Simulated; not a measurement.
**WC (Qusongite) (001): surface energy and levels**

This session takes WC (Qusongite) and sets out to cut the (001) surface, relax it and get its surface energy and levels.

Program: an electronic-structure code. Level of theory: DFT r2SCAN, scalar-relativistic, plane waves, PAW. These are calculated values, not measurements.

### Step 1. The starting structure

The structure is hexagonal, space group P-6m2 (No. 187). The conventional cell has a = 2.912 Å, b = 2.912 Å, c = 2.836 Å, α = 90.00°, β = 90.00°, γ = 120.00°. Around W (site symmetry -6m2) lie 6 C at 2.20 Å. Around C (site symmetry -6m2) lie 6 W at 2.20 Å.

As a file:

```
CELL_PARAMETERS angstrom
2.91210 0.00000 0.00000
-1.45605 2.52195 0.00000
0.00000 0.00000 2.83611
ATOMIC_POSITIONS crystal
W 0.00000 0.00000 0.00000
C 0.66667 0.33333 0.50000
```

This cell was relaxed beforehand with the same method: volume 10.41 Å³/atom, gap on the mesh none (metal).

### Step 2. Bulk reference on the slab's mesh

File input.yaml:

```yaml
crystal:
  lattice:
    - [2.912097298, 0.0, 0.0]
    - [-1.456048649, 2.5219502383, 0.0]
    - [0.0, 0.0, 2.8361125445]
  atoms:
    - { symbol: W, position: [0.0, 0.0, 0.0] }
    - { symbol: C, position: [0.6666666667, 0.3333333333, 0.5] }
basis:
  ecutwfc: 500
kpoints:
  mp_grid: { grid: [12, 12, 12] }
hamiltonian:
  xc: r2scan
scf:
  occupations: { method: gaussian, width: 0.1 }
output:
  forces: true
  stress: true
  eigenvalues: true
```

On the command line:

```sh
$ dft run input.yaml --threads 2 --pin off --max-ram 5120MiB --backend cpu --events-out ev --progress --plain --runs-dir out
```

Output, shortened:

```text
[...]
SCF converged after 7 iterations
Free energy (F): -10649.325795 eV
[...]
E sigma→0 (E₀):  -10649.325419 eV
Entropy (-TS):   -0.000752 eV (-0.376 meV/atom)
Fermi energy:    20.402783 eV
[...]
--- Forces (eV/Å), atoms counted from 1 ---
  atom   1  W     -0.00000000     0.00000000     0.00000000
  atom   2  C      0.00000000     0.00000000     0.00000000
[...]
--- Stress (GPa, compression-positive) ---
        0.071320       0.000000      -0.000000
        0.000000       0.071320       0.000000
       -0.000000       0.000000      -0.072678
  P = ⅓ Tr σ = 0.0233 GPa (0.233 kbar)
--- Band table (eV; the first three rows and the last of 133) ---
  k-point 0: bands = ["-55.4992", "-18.8412", "-18.7453", "-18.7453", "5.1784", "15.9227", "16.8992", "16.8992", "20.4964", "23.7839", "23.7839", "26.3167", "26.3167"]
[...]
```

Run time: 7.7 s. Hardware: 2 threads of Intel Xeon at 2.10GHz (Emerald Rapids), shared host; peak memory 0.43 GiB.

Bulk reference and slab share their plane, in-plane mesh and smearing. Its energy with the smearing taken to zero: -5324.6627 eV/atom.

### Step 3. Cutting the (001) slab

Miller indices refer to the conventional cell of the relaxed bulk, P-6m2 (No. 187): a = 2.912 Å, b = 2.912 Å, c = 2.836 Å, α = 90.00°, β = 90.00°, γ = 120.00°.

Cut from the relaxed bulk: a (001) slab, 12.8 Å thick as cut, with 15 Å of vacuum; its outer planes are W (top) and C (bottom).

The slab as cut. Layers, bottom to top:

```csv
plane,atoms per cell,height over the lowest (Å)
1,C,0.00
2,W,1.42
3,C,2.84
4,W,4.25
5,C,5.67
6,W,7.09
7,C,8.51
8,W,9.93
9,C,11.34
10,W,12.76
```

### Step 4. The slab as cut, atoms at the bulk's places

The cell repeats along c, and a dipole correction in the vacuum removes the field between the copies.

File input.yaml:

```yaml
crystal:
  lattice:
    - [2.912097298, 0.0, 0.0]
    - [-1.456048649, 2.5219502383, 0.0]
    - [0.0, 0.0, 27.7625064502]
  atoms:
    - { symbol: C, position: [0.6666666667, 0.3333333333, 0.270148519] }
    - { symbol: W, position: [0.0, 0.0, 0.3212266259] }
    - { symbol: C, position: [0.6666666667, 0.3333333333, 0.3723047328] }
    - { symbol: W, position: [0.0, 0.0, 0.4233828397] }
    - { symbol: C, position: [0.6666666667, 0.3333333333, 0.4744609466] }
    - { symbol: W, position: [0.0, 0.0, 0.5255390534] }
    - { symbol: C, position: [0.6666666667, 0.3333333333, 0.5766171603] }
    - { symbol: W, position: [0.0, 0.0, 0.6276952672] }
    - { symbol: C, position: [0.6666666667, 0.3333333333, 0.6787733741] }
    - { symbol: W, position: [0.0, 0.0, 0.729851481] }
basis:
  ecutwfc: 500
kpoints:
  mp_grid: { grid: [12, 12, 1] }
hamiltonian:
  xc: r2scan
scf:
  occupations: { method: gaussian, width: 0.1 }
output:
  forces: true
  stress: true
  eigenvalues: true
efield:
  axis: 3
  dipole_correction: true
```

On the command line:

```sh
$ dft run input.yaml --threads 2 --pin off --max-ram 5120MiB --backend cpu --events-out ev --progress --plain --runs-dir out
```

Output, shortened:

```text
Warning: RAYON_NUM_THREADS=2 ignored (pool sized by the plan → 2); use --threads N
[...]
Pseudopotentials: kind: paw
Pseudopotential: C, paw, valence charge 4, recommended cutoff 500 eV (meta_gga), C.paw
Pseudopotential: W, paw, valence charge 14, recommended cutoff 500 eV (meta_gga), W.paw
Functional definition: r2SCAN
[...]
Crystal: 10 atoms, lattice volume = 203.892 Å³
Basis set: ecut = 500 eV, 5213 PW (Γ), exchange–correlation on 96×96×864 points (64 copies of the dense FFT grid, shifted against one another)
Bands: 55, of which v1, the nominal top of the filled ones, is band 45 counted from 1 (44 counted from 0)
Symmetry: 6 space group operations
Space group: P3m1 (ITA 156), of the structure as read, at distance tolerance 5.9e-5 Å
k-points: 19 of 144 (time reversal used)
[...]
Fermi energy:    7.695697 eV
Dipole field:    D = 0.048330 V/Å  (p = 0.054457 e·Å, saw-weighted, corrected)
Work function:   Φ+ = 5.0635 eV   Φ− = 6.4053 eV
Levels:          The Fermi level and band energies are counted from a zero that moves with the ramp; work functions are not
[...]
--- Forces (eV/Å), atoms counted from 1 ---
  atom   1  C     -0.00000000    -0.00000000     5.15299783
  atom   2  W      0.00000000    -0.00000000    -6.04493691
  atom   3  C      0.00000000    -0.00000000     0.93737184
  atom   4  W      0.00000000    -0.00000000    -0.16597270
  atom   5  C      0.00000000    -0.00000000     0.17137995
  atom   6  W      0.00000000     0.00000000    -0.20787643
  atom   7  C      0.00000000    -0.00000000     0.16627769
  atom   8  W      0.00000000    -0.00000000     0.22206198
[...]
--- Stress (GPa, compression-positive) ---
       -2.433582       0.000000      -0.000000
        0.000000      -2.433582       0.000000
       -0.000000       0.000000      -5.974569
  P = ⅓ Tr σ = -3.6139 GPa (-36.139 kbar)
--- Band table (eV; the first three rows and the last of 19) ---
[...]
```

Wall time 34 s (2 threads of Intel Xeon at 2.10GHz (Emerald Rapids), shared host); peak memory 0.98 GiB.

This gives work function 5.06 eV (top face), 6.41 eV (bottom face); dipole along +c 0.054 e·Å per cell.

[end of part 1 of 2]
